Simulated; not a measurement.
# RbCuCl3: magnetic states

Aim: for RbCuCl3, compare magnetic states.

Program: an electronic-structure code. Level of theory: DFT PBE, scalar-relativistic, plane waves, PAW. These are calculated values, not measurements.

## 1. The structure to begin with

The structure is orthorhombic, space group Pbcn (No. 60). Conventional cell: a = 6.970 Å, b = 11.929 Å, c = 6.164 Å, α = 90.00°, β = 90.00°, γ = 90.00°. Rb (site symmetry 2) has 10 Cl at 3.43 to 3.76 Å as nearest neighbours. Cu (site symmetry -1) is surrounded by 4 Cl at 2.31 to 2.37 Å. Cl (site symmetry 1) is surrounded by 1 Cu at 2.31 Å. Cl (site symmetry 2) is surrounded by 2 Cu at 2.37 Å.

As a file:

```cif
data_structure
_symmetry_space_group_name_H-M 'P 1'
_symmetry_Int_Tables_number 1
_cell_length_a 6.9705
_cell_length_b 11.9286
_cell_length_c 6.1638
_cell_angle_alpha 90.000
_cell_angle_beta 90.000
_cell_angle_gamma 90.000
_cell_volume 512.51
loop_
_atom_site_label
_atom_site_type_symbol
_atom_site_fract_x
_atom_site_fract_y
_atom_site_fract_z
_atom_site_occupancy
Rb1 Rb 0.00000 0.66870 0.75000 1
Rb2 Rb 0.50000 0.83130 0.25000 1
Rb3 Rb 0.00000 0.33130 0.25000 1
Rb4 Rb 0.50000 0.16870 0.75000 1
Cu1 Cu 0.00000 0.00000 0.00000 1
Cu2 Cu 0.50000 0.50000 0.50000 1
Cu3 Cu 0.00000 0.00000 0.50000 1
Cu4 Cu 0.50000 0.50000 0.00000 1
Cl1 Cl 0.75730 0.91690 0.80280 1
Cl2 Cl 0.74270 0.58310 0.30280 1
Cl3 Cl 0.24270 0.91690 0.69720 1
Cl4 Cl 0.25730 0.58310 0.19720 1
Cl5 Cl 0.24270 0.08310 0.19720 1
Cl6 Cl 0.25730 0.41690 0.69720 1
Cl7 Cl 0.75730 0.08310 0.30280 1
Cl8 Cl 0.74270 0.41690 0.80280 1
Cl9 Cl 0.00000 0.84910 0.25000 1
Cl10 Cl 0.50000 0.65090 0.75000 1
Cl11 Cl 0.00000 0.15090 0.75000 1
Cl12 Cl 0.50000 0.34910 0.25000 1
```

The structure rests on an entry of the Crystallography Open Database; cell or positions may have been set otherwise for this series.

## 2. Single point: RbCuCl3, moments ++++

Contents of input.yaml:

```yaml
crystal:
  lattice:
    - [6.9705, 0.0, 0.0]
    - [0.0, 11.9286, 0.0]
    - [0.0, 0.0, 6.1638]
  atoms:
    - { symbol: Rb, position: [0.0, 0.6687, 0.75] }
    - { symbol: Rb, position: [0.5, 0.8313, 0.25] }
    - { symbol: Rb, position: [0.0, 0.3313, 0.25] }
    - { symbol: Rb, position: [0.5, 0.1687, 0.75] }
    - { symbol: Cu, position: [0.0, 0.0, 0.0], spin: 1.0 }
    - { symbol: Cu, position: [0.5, 0.5, 0.5], spin: 1.0 }
    - { symbol: Cu, position: [0.0, 0.0, 0.5], spin: 1.0 }
    - { symbol: Cu, position: [0.5, 0.5, 0.0], spin: 1.0 }
    - { symbol: Cl, position: [0.7573, 0.9169, 0.8028] }
    - { symbol: Cl, position: [0.7427, 0.5831, 0.3028] }
    - { symbol: Cl, position: [0.2427, 0.9169, 0.6972] }
    - { symbol: Cl, position: [0.2573, 0.5831, 0.1972] }
    - { symbol: Cl, position: [0.2427, 0.0831, 0.1972] }
    - { symbol: Cl, position: [0.2573, 0.4169, 0.6972] }
    - { symbol: Cl, position: [0.7573, 0.0831, 0.3028] }
    - { symbol: Cl, position: [0.7427, 0.4169, 0.8028] }
    - { symbol: Cl, position: [0.0, 0.8491, 0.25] }
    - { symbol: Cl, position: [0.5, 0.6509, 0.75] }
    - { symbol: Cl, position: [0.0, 0.1509, 0.75] }
    - { symbol: Cl, position: [0.5, 0.3491, 0.25] }
magnetization:
  spin_polarized: true
scf:
  occupations: { method: gaussian, width: 0.02 }
output:
  forces: true
  stress: true
  populations: true
  write_density: true
  write_potential: true
  elf: true
  volumetric_format: npy
hamiltonian:
  xc: pbe
kpoints:
  mp_grid: { grid: [4, 2, 4] }
```

Command:

```console
dft run input.yaml --threads 8 --pin off --max-ram 16384MiB --backend cpu --events-out ev --progress --plain --runs-dir out
```

Output:

```text
Warning: RAYON_NUM_THREADS=8 ignored (pool sized by the plan → 8); use --threads N
Engine: dft, aarch64-unknown-linux-gnu
Pseudopotentials: kind: paw
Pseudopotential: Rb, paw, valence charge 9, recommended cutoff 420 eV (normal), Rb.paw
Pseudopotential: Cu, paw, valence charge 19, recommended cutoff 420 eV (normal), Cu.paw
Pseudopotential: Cl, paw, valence charge 7, recommended cutoff 420 eV (normal), Cl.paw
Functional definition: PBE
  parameter kappa = 0.804
  parameter beta = 0.06672455060314922
  exchange = pbe_x(kappa = kappa, mu = beta*pi^2/3)
  correlation = pbe_c(beta = beta)
Crystal: 20 atoms, lattice volume = 512.510 Å³
Basis set: ecut = 420 eV, 10081 PW (Γ), exchange–correlation on 96×160×90 points (8 copies of the dense FFT grid, shifted against one another)
Bands: 120, of which v1, the nominal top of the filled ones, is band 98 counted from 1 (97 counted from 0)
Symmetry: 8 space group operations
Space group: Pbcn (ITA 60), of the structure as read, at distance tolerance 8.0e-5 Å
Magnetic group: BNS 60.417 (UNI 515), of the structure as read, at distance tolerance 8.0e-5 Å
k-points: 18 of 32
Non-local potential: Rb, projectors of the file, l = 0: 3, l = 1: 2, l = 2: 2
Non-local potential: Cu, projectors of the file, l = 0: 3, l = 1: 2, l = 2: 3, l = 3: 1
Non-local potential: Cl, projectors of the file, l = 0: 2, l = 1: 2, l = 2: 2
PAW form: soft (Blöchl's): semilocal exchange-correlation on the pseudo side does not see the compensation charge
PAW one-centre angular grid: Rb, 110 points (default); XC on 64 Gauss nodes
PAW one-centre angular grid: Cu, 590 points (default); XC on 64 Gauss nodes
PAW one-centre angular grid: Cl, 110 points (default); XC on 64 Gauss nodes
Initial density: superposition of atomic densities (chi_scale 0.1, normalization cell, long waves kept (reshape's long-wave potential 0.00 eV rms))
Starting moments: Σ|m| = 4 μB on 4 of 20 sites
Initial wavefunctions: pseudopotential atomic-orbital guess
Functional: x = pbe(κ = 0.804, μ = 0.2195149727645171), c = pbe(β = 0.06672455060314922)
SCF iter   1: F=—  HF=-52551.104616 eV  |F-HF|=—  |Δ(HF+E_count)|=         —  Δρ=5.80e-2 (↑1.99e-2 ↓5.80e-2)  dr2=1.96e1  dr2_m=5.02e0  M=2.252 μB ∫|m|=2.326 μB  β_m=0.30  ethr=3.10e-3  ⟨swp⟩=8.3  Hψ=18630  notcnv=0  defer=53
preconditioner: auto → Kerker (q_TF=auto, 2.324 Å⁻¹)  [metal: Δε(μ)=0.008 eV  Ē_g=11.304 eV  σ=0.020 eV  W_gap=0.22  n_scr=120 (ndim 8)  ℏωp=20.5 eV  f_vac=0.022  D(μ)=13.32/eV (n_scr^D=92)]
spin=Collinear: Kerker preconditioning applied to the charge; magnetization (m = ρ↑ − ρ↓) channel mixes plain (no charge-response kernel on spin).
SCF iter   2: F=—  HF=-52548.262025 eV  |F-HF|=—  |Δ(HF+E_count)|=    2.84e0  Δρ=1.96e-2 (↑1.78e-2 ↓1.96e-2)  dr2=6.42e0  dr2_m=6.17e-1  M=3.763 μB ∫|m|=3.854 μB  β_m=0.30  ethr=3.10e-3  ⟨swp⟩=2.3  Hψ=6978  notcnv=0  defer=567
spin-set hold released at iteration 2 (site moments show no strong build): the magnetisation degrees of freedom join the quasi-Newton model from the next iteration; the mixer history was kept
SCF iter   3: F=—  HF=-52547.419693 eV  |F-HF|=—  |Δ(HF+E_count)|=   8.42e-1  Δρ=1.52e-2 (↑1.04e-2 ↓1.52e-2)  dr2=3.94e0  dr2_m=3.48e-1  M=3.847 μB ∫|m|=3.958 μB  β_m=0.09  ethr=3.10e-3  ⟨swp⟩=2.8  Hψ=6122  notcnv=0  defer=572
SCF iter   4: F=—  HF=-52547.022830 eV  |F-HF|=—  |Δ(HF+E_count)|=   3.97e-1  Δρ=1.07e-2 (↑7.79e-3 ↓1.07e-2)  dr2=2.70e0  dr2_m=1.28e-1  M=3.996 μB ∫|m|=4.124 μB  β_m=0.24  ethr=2.01e-3  ⟨swp⟩=1.9  Hψ=4062  notcnv=0  defer=573
SCF iter   5: F=—  HF=-52546.390955 eV  |F-HF|=—  |Δ(HF+E_count)|=   6.32e-1  Δρ=4.56e-3 (↑3.60e-3 ↓4.56e-3)  dr2=8.48e-1  dr2_m=2.43e-2  M=4.000 μB ∫|m|=4.186 μB  β_m=0.48  ethr=1.38e-3  ⟨swp⟩=2.5  Hψ=7125  notcnv=0  defer=622
SCF iter   6: F=—  HF=-52546.016560 eV  |F-HF|=—  |Δ(HF+E_count)|=   3.74e-1  Δρ=3.79e-3 (↑1.66e-3 ↓3.79e-3)  dr2=1.60e-1  dr2_m=1.34e-2  M=4.000 μB ∫|m|=4.239 μB  β_m=0.74  ethr=4.33e-4  ⟨swp⟩=2.8  Hψ=7165  notcnv=0  defer=624
SCF iter   7: F=—  HF=-52546.006528 eV  |F-HF|=—  |Δ(HF+E_count)|=   1.00e-2  Δρ=1.19e-3 (↑6.58e-4 ↓1.19e-3)  dr2=2.24e-2  dr2_m=1.18e-3  M=4.000 μB ∫|m|=4.254 μB  β_m=0.81  ethr=8.15e-5  ⟨swp⟩=2.5  Hψ=5900  notcnv=0  defer=634
preconditioner: auto → Resta (q_TF=auto, 2.324 Å⁻¹)  ε∞=4.3  [insulator: Δε(μ)=0.310 eV  Ē_g=11.262 eV  σ=0.020 eV  W_gap=1.00  n_scr=120 (ndim 8)  ℏωp=20.5 eV  f_vac=0.089  D(μ)=0.00/eV (n_scr^D=0)  ε∞_Penn≈4.3]
spin=Collinear: Resta preconditioning applied to the charge; magnetization (m = ρ↑ − ρ↓) channel mixes plain (no charge-response kernel on spin).
SCF iter   8: F=—  HF=-52546.003936 eV  |F-HF|=—  |Δ(HF+E_count)|=   2.59e-3  Δρ=8.23e-4 (↑2.43e-4 ↓8.23e-4)  dr2=3.46e-3  dr2_m=6.64e-4  M=4.000 μB ∫|m|=4.251 μB  β_m=0.91  ethr=1.14e-5  ⟨swp⟩=2.0  Hψ=6413  notcnv=0  defer=640
SCF iter   9: F=—  HF=-52546.005136 eV  |F-HF|=—  |Δ(HF+E_count)|=   1.20e-3  Δρ=2.36e-4 (↑6.99e-5 ↓2.36e-4)  dr2=3.40e-4  dr2_m=5.79e-5  M=4.000 μB ∫|m|=4.244 μB  β_m=0.95  ethr=1.77e-6  ⟨swp⟩=2.2  Hψ=5699  notcnv=0  defer=640
SCF iter  10: F=—  HF=-52546.005272 eV  |F-HF|=—  |Δ(HF+E_count)|=   1.36e-4  Δρ=3.17e-5 (↑2.24e-5 ↓3.17e-5)  dr2=1.52e-5  dr2_m=5.58e-7  M=4.000 μB ∫|m|=4.243 μB  β_m=0.98  ethr=1.74e-7  ⟨swp⟩=2.0  Hψ=5624  notcnv=0  defer=640
SCF iter  11: F=—  HF=-52546.005448 eV  |F-HF|=—  |Δ(HF+E_count)|=   1.76e-4  Δρ=3.40e-5 (↑1.15e-5 ↓3.40e-5)  dr2=7.64e-6  dr2_m=7.21e-7  M=4.000 μB ∫|m|=4.243 μB  β_m=0.90  ethr=7.73e-9  ⟨swp⟩=2.0  Hψ=6468  notcnv=0  defer=640
SCF iter  12: F=—  HF=-52546.005449 eV  |F-HF|=—  |Δ(HF+E_count)|=   8.37e-7  Δρ=8.09e-6 (↑6.14e-6 ↓8.09e-6)  dr2=6.97e-7  dr2_m=9.84e-9  M=4.000 μB ∫|m|=4.243 μB  β_m=0.81  ethr=3.90e-9  ⟨swp⟩=2.0  Hψ=7060  notcnv=0  defer=640
SCF iter  13: F=-52546.005449 eV  HF=-52546.005449 eV  |F-HF|=6.46e-8  |Δ(HF+E_count)|=   1.21e-7  Δρ=2.36e-6 (↑1.17e-6 ↓2.36e-6)  dr2=6.21e-8  dr2_m=4.71e-9  M=4.000 μB ∫|m|=4.243 μB  ethr=5.10e-11  ⟨swp⟩=18.1  Hψ=40561  notcnv=0
SCF 1 converged in 13 iterations: F = -52546.005449 eV  dr2 = 6.21e-8
SCF converged after 13 iterations
Magnetization: 4.0000 μB (100.0000 up, 96.0000 down)
Absolute magnetization: 4.2167 μB (∫|ρ↑−ρ↓|, with the PAW one-centre terms)
Spin contamination: 0.0041 ħ² per cell (⟨S²⟩ above its minimum at these occupations)
Per-site moments (μB) at R_I (Å): [(0.00048206116004355387, 1.4129867947602146), (0.0004820611600432695, 1.4129867947602148), (0.00048206116004324015, 1.4129867947602142), (0.0004820611600435103, 1.4129867947602144), (0.5245437244900287, 0.9516186860240583), (0.5245437244900293, 0.9516186860240585), (0.5245437244900294, 0.9516186860240585), (0.5245437244900285, 0.9516186860240585), (0.10170724229476708, 0.9516186860240583), (0.10170724229476694, 0.9516186860240585), (0.10170724229476703, 0.9516186860240585), (0.10170724229476696, 0.9516186860240585), (0.10170724229476699, 0.9516186860240585), (0.10170724229476709, 0.9516186860240587), (0.10170724229476687, 0.9516186860240585), (0.10170724229476706, 0.9516186860240587), (0.16679658458715307, 0.9774265244636053), (0.16679658458715313, 0.9774265244636051), (0.16679658458715316, 0.9774265244636049), (0.166796584587153, 0.9774265244636049)]
Free energy (F): -52546.005449 eV
Harris-Foulkes:  -52546.005449 eV  (|F-HF|=6.46e-8)
Internal energy: -52546.005449 eV  (E = F + TS)
E sigma→0 (E₀):  -52546.005449 eV
Fermi energy:    3.950216 eV
--- Per-component energies (eV) ---
  E_band       = -2814.558635
  E_kinetic    = 3894.647112
  E_local      = -34379.273047  (includes V_loc(G=0)·N_el)
  E_nonlocal   = 2608.435344
  E_hartree    = 14729.501524
  E_xc         = -2161.916583
  E_vxc        = -2468.419810  (∫ρ·V_xc dr)
  E_paw        = -25042.111270  (= ΣΔE_a)
  E_vpaw       = -1928.982540  (= ΣTr[D̂ρ^β])
  E_aug_tail   = 0.002242  (compensation charges beyond the density's cutoff)
  E_ewald      = -12195.290771
  E_smearing   = -0.000000  (= −TS)
  E_closure    = -0.000000  (closes the sum)
  Σ components = -52546.005449   (vs F -52546.005449, Δ=0.00e0)
--- Forces (eV/Å), atoms counted from 1 ---
  atom   1  Rb    -0.00000000    -0.07697158     0.00000000
  atom   2  Rb     0.00000000     0.07697158     0.00000000
  atom   3  Rb    -0.00000000     0.07697158     0.00000000
  atom   4  Rb     0.00000000    -0.07697158     0.00000000
  atom   5  Cu    -0.00000000    -0.00000000     0.00000000
  atom   6  Cu    -0.00000000     0.00000000     0.00000000
  atom   7  Cu    -0.00000000     0.00000000     0.00000000
  atom   8  Cu    -0.00000000     0.00000000     0.00000000
  atom   9  Cl    -0.08285588    -0.04837103     0.09431821
  atom  10  Cl     0.08285588     0.04837103     0.09431821
  atom  11  Cl     0.08285588    -0.04837103    -0.09431821
  atom  12  Cl    -0.08285588     0.04837103    -0.09431821
  atom  13  Cl     0.08285588     0.04837103    -0.09431821
  atom  14  Cl    -0.08285588    -0.04837103    -0.09431821
  atom  15  Cl    -0.08285588     0.04837103     0.09431821
  atom  16  Cl     0.08285588    -0.04837103     0.09431821
  atom  17  Cl     0.00000000    -0.04975063     0.00000000
  atom  18  Cl     0.00000000     0.04975063     0.00000000
  atom  19  Cl     0.00000000     0.04975063     0.00000000
  atom  20  Cl     0.00000000    -0.04975063     0.00000000
  max |Σ_I F_I| component: 2.78e-17 eV/Å
--- Stress (GPa, compression-positive) ---
        1.286646       0.000000       0.000000
        0.000000       1.056640       0.000000
        0.000000       0.000000       1.052802
  P = ⅓ Tr σ = 1.1320 GPa (11.320 kbar)
--- Band table (eV; the first three rows and the last of 36) ---
  k-point 0 ↑: bands = ["-108.4366", "-108.4366", "-108.4364", "-108.4364", "-66.2747", "-66.2747", "-66.2732", "-66.2732", "-66.0081", "-66.0081", "-66.0059", "-66.0059", "-65.1213", "-65.1213", "-65.1199", "-65.1199", "-21.3603", "-21.3585", "-21.3566", "-21.3551", "-11.0598", "-10.9876", "-10.6329", "-10.6263", "-10.1978", "-10.1444", "-10.1277", "-10.0833", "-10.0833", "-10.0631", "-9.9423", "-9.9351", "-5.5237", "-5.5207", "-5.5134", "-5.5082", "-5.4794", "-5.4739", "-5.4594", "-5.4568", "-5.4487", "-5.4444", "-5.4184", "-5.4012", "-1.3401", "-0.8955", "-0.8147", "-0.8080", "-0.4976", "-0.2714", "-0.2498", "-0.2313", "-0.2271", "0.2625", "0.2984", "0.3517", "0.4475", "0.5127", "0.6139", "0.6707", "0.6950", "0.8861", "0.9034", "0.9404", "1.0309", "1.1399", "1.1523", "1.1638", "1.2228", "1.2320", "1.7618", "1.7783", "1.7788", "1.7820", "1.7903", "1.8292", "1.9038", "1.9074", "2.2113", "2.2175", "2.3302", "2.4494", "2.4819", "2.5063", "2.5215", "2.5226", "2.5271", "2.5550", "2.5636", "2.5813", "2.7103", "2.9467", "3.1940", "3.3166", "3.3317", "3.3722", "3.3829", "3.7063", "3.7584", "3.7966", "7.8965", "8.9636", "9.2880", "9.3592", "9.8156", "10.0620", "10.2281", "10.4697", "10.7146", "10.7653", "10.7795", "10.7936", "10.8009", "10.8231", "11.1488", "11.2676", "11.3092", "11.4265", "11.5211", "11.7348"]
[... 3 lines left out ...]
--- Löwdin populations: 20 sites ---
  site symbol       q [e]    m [muB]
     0     Rb      8.2428    -0.0002
     1     Rb      8.2428    -0.0002
     2     Rb      8.2428    -0.0002
     3     Rb      8.2428    -0.0002
     4     Cu     18.0680     0.4635
     5     Cu     18.0680     0.4635
     6     Cu     18.0680     0.4635
     7     Cu     18.0680     0.4635
     8     Cl      7.5202     0.1507
     9     Cl      7.5202     0.1507
    10     Cl      7.5202     0.1507
    11     Cl      7.5202     0.1507
    12     Cl      7.5202     0.1507
    13     Cl      7.5202     0.1507
    14     Cl      7.5202     0.1507
    15     Cl      7.5202     0.1507
    16     Cl      7.4395     0.2333
    17     Cl      7.4395     0.2333
    18     Cl      7.4395     0.2333
    19     Cl      7.4395     0.2333
  spilling = 0.004271 (of n_electrons = 196.000000)
```

Wall time 47 s (8 threads of Arm Neoverse V1, shared host); peak memory 3.5 GiB.

Per atom:

```csv
atom,moment in the atom's sphere (μB),Löwdin electrons
Rb1,0.00,8.24
Rb2,0.00,8.24
Rb3,0.00,8.24
Rb4,0.00,8.24
Cu5,0.52,18.07
Cu6,0.52,18.07
Cu7,0.52,18.07
Cu8,0.52,18.07
Cl9,0.10,7.52
Cl10,0.10,7.52
Cl11,0.10,7.52
Cl12,0.10,7.52
Cl13,0.10,7.52
Cl14,0.10,7.52
Cl15,0.10,7.52
Cl16,0.10,7.52
Cl17,0.17,7.44
Cl18,0.17,7.44
Cl19,0.17,7.44
Cl20,0.17,7.44
```

The Löwdin counts miss 0.84 of the 196 electrons, which the atomic orbitals do not span, so they are no charges.

Density in a lattice plane of the grid's cell (edges 11.93 and 6.16 Å, at 0.000 of the third edge), which holds Rb and Cu and Cl.

Values in e/Å³, 6 rows by 12 columns:
```
 0.33  0.73  1.67  0.16  0.02  0.03  0.02  0.32  2.06  0.39  0.03  0.11
 0.32  0.73  1.64  0.16  0.02  0.03  0.02  0.32  2.03  0.39  0.03  0.11
63.56  0.33  0.07  0.03  0.05  0.02 -0.01  0.02  0.05  0.03  0.07  0.33
 0.32  0.11  0.03  0.39  2.03  0.32  0.02  0.03  0.02  0.16  1.64  0.73
 0.33  0.11  0.03  0.39  2.06  0.32  0.02  0.03  0.02  0.16  1.67  0.73
70.06  0.34  0.06  0.03  0.05  0.02 -0.01  0.02  0.05  0.03  0.06  0.34
```
Columns run along the first of these edges and rows up along the second, over one cell in 12 and 6 even steps from the bottom left corner. Atoms in the plane (fractional): Rb at (0.67, 0.75), Rb at (0.33, 0.25), Cu at (0.00, 0.00), Cu at (0.00, 0.50), Cl at (0.85, 0.25), Cl at (0.15, 0.75).

ELF in the same plane.

Ten even steps from ' ' (0.01) to '@' (0.93):
```
::..--%%%%%%--              ==%%@@%%==      ....
  --%%##**@@##            ..%%%%--%%%%..        
  --%%##**@@##            ..%%%%--%%%%..        
--..--%%%%##--              ==%%@@%%==      ....
@@==....::..    ..              ..    ..::....==
--....      ==%%@@%%==              --##%%%%--..
          ..%%%%--%%%%..            ##@@**##%%--
          ..%%%%--%%%%..            ##@@**##%%--
::....      ==%%@@%%==              --%%%%%%--..
@@==......      ..              ..      ......==
```
Columns run along the first of these edges and rows up along the second, over one cell in 24 and 10 even steps from the bottom left corner. Atoms in the plane (fractional): Rb at (0.67, 0.75), Rb at (0.33, 0.25), Cu at (0.00, 0.00), Cu at (0.00, 0.50), Cl at (0.85, 0.25), Cl at (0.15, 0.75).

Both are smooth fields of the valence electrons: close to the nuclei they are not physical.

Spin density (up less down) in a lattice plane of the grid's cell (edges 11.93 and 6.16 Å, at 0.000 of the third edge), which holds Rb and Cu and Cl.

Values in e/Å³, 6 rows by 12 columns:
```
0.00 0.02 0.08 0.01 0.00 0.00 0.00 0.00 0.00 0.00 0.00 0.00
0.00 0.02 0.08 0.01 0.00 0.00 0.00 0.00 0.00 0.00 0.00 0.00
2.18 0.00 0.00 0.00 0.00 0.00 0.00 0.00 0.00 0.00 0.00 0.00
0.00 0.00 0.00 0.00 0.00 0.00 0.00 0.00 0.00 0.01 0.08 0.02
0.00 0.00 0.00 0.00 0.00 0.00 0.00 0.00 0.00 0.01 0.08 0.02
2.42 0.00 0.00 0.00 0.00 0.00 0.00 0.00 0.00 0.00 0.00 0.00
```
Columns run along the first of these edges and rows up along the second, over one cell in 12 and 6 even steps from the bottom left corner. Atoms in the plane (fractional): Rb at (0.67, 0.75), Rb at (0.33, 0.25), Cu at (0.00, 0.00), Cu at (0.00, 0.50), Cl at (0.85, 0.25), Cl at (0.15, 0.75).

Maxima of ELF outside the ion cores: 0.90 beside Cl, off the lines to its neighbours, 0.8 Å from Cl; 0.90 in the shell around Cl, 0.8 Å from Cl.

## 3. Single point: moments +−−+

Edit input.yaml of step 2 so:

```diff
@@ -11,4 +11,4 @@
     - { symbol: Cu, position: [0.0, 0.0, 0.0], spin: 1.0 }
-    - { symbol: Cu, position: [0.5, 0.5, 0.5], spin: 1.0 }
-    - { symbol: Cu, position: [0.0, 0.0, 0.5], spin: 1.0 }
+    - { symbol: Cu, position: [0.5, 0.5, 0.5], spin: -1.0 }
+    - { symbol: Cu, position: [0.0, 0.0, 0.5], spin: -1.0 }
     - { symbol: Cu, position: [0.5, 0.5, 0.0], spin: 1.0 }
@@ -34,6 +34,2 @@
   populations: true
-  write_density: true
-  write_potential: true
-  elf: true
-  volumetric_format: npy
 hamiltonian:
```

Command:

```console
dft run input.yaml --threads 8 --pin off --max-ram 16384MiB --backend cpu --events-out ev --progress --plain --runs-dir out
```

Output, shortened:

```text
Warning: RAYON_NUM_THREADS=8 ignored (pool sized by the plan → 8); use --threads N
[...]
Pseudopotentials: kind: paw
Pseudopotential: Rb, paw, valence charge 9, recommended cutoff 420 eV (normal), Rb.paw
Pseudopotential: Cu, paw, valence charge 19, recommended cutoff 420 eV (normal), Cu.paw
Pseudopotential: Cl, paw, valence charge 7, recommended cutoff 420 eV (normal), Cl.paw
Functional definition: PBE
[...]
Crystal: 20 atoms, lattice volume = 512.510 Å³
Basis set: ecut = 420 eV, 10081 PW (Γ), exchange–correlation on 96×160×90 points (8 copies of the dense FFT grid, shifted against one another)
Bands: 120, of which v1, the nominal top of the filled ones, is band 98 counted from 1 (97 counted from 0)
Symmetry: 4 space group operations
Space group: P21/c (ITA 14), of the structure as read, at distance tolerance 8.0e-5 Å
[...]
        1.241641       0.000000       0.000000
        0.000000       0.989218      -0.000003
        0.000000      -0.000003       1.053964
  P = ⅓ Tr σ = 1.0949 GPa (10.949 kbar)
--- Band table (eV; the first three rows and the last of 36) ---
[...]
--- Löwdin populations: 20 sites ---
  site symbol       q [e]    m [muB]
     0     Rb      8.2428    -0.0000
     1     Rb      8.2428    -0.0000
     2     Rb      8.2428    -0.0000
     3     Rb      8.2428    -0.0000
     4     Cu     18.0705     0.4397
     5     Cu     18.0705    -0.4397
     6     Cu     18.0705    -0.4397
     7     Cu     18.0705     0.4397
     8     Cl      7.5191     0.1281
     9     Cl      7.5191    -0.1281
    10     Cl      7.5191    -0.1281
    11     Cl      7.5191     0.1281
    12     Cl      7.5191     0.1281
    13     Cl      7.5191    -0.1281
    14     Cl      7.5191    -0.1281
    15     Cl      7.5191     0.1281
    16     Cl      7.4394     0.0000
    17     Cl      7.4394     0.0000
    18     Cl      7.4394     0.0000
    19     Cl      7.4394     0.0000
  spilling = 0.004266 (of n_electrons = 196.000000)
```

It took 44 s on 8 threads of Arm Neoverse V1, shared host; peak memory 3.5 GiB.

Per atom:

```csv
atom,moment in the atom's sphere (μB),Löwdin electrons
Rb1,0.00,8.24
Rb2,0.00,8.24
Rb3,0.00,8.24
Rb4,0.00,8.24
Cu5,0.49,18.07
Cu6,-0.49,18.07
Cu7,-0.49,18.07
Cu8,0.49,18.07
Cl9,0.08,7.52
Cl10,-0.08,7.52
Cl11,-0.08,7.52
Cl12,0.08,7.52
Cl13,0.08,7.52
Cl14,-0.08,7.52
Cl15,-0.08,7.52
Cl16,0.08,7.52
Cl17,0.00,7.44
Cl18,0.00,7.44
Cl19,0.00,7.44
Cl20,0.00,7.44
```

The Löwdin counts miss 0.84 of the 196 electrons, which the atomic orbitals do not span, so they are no charges.

[end of part 1 of 2]
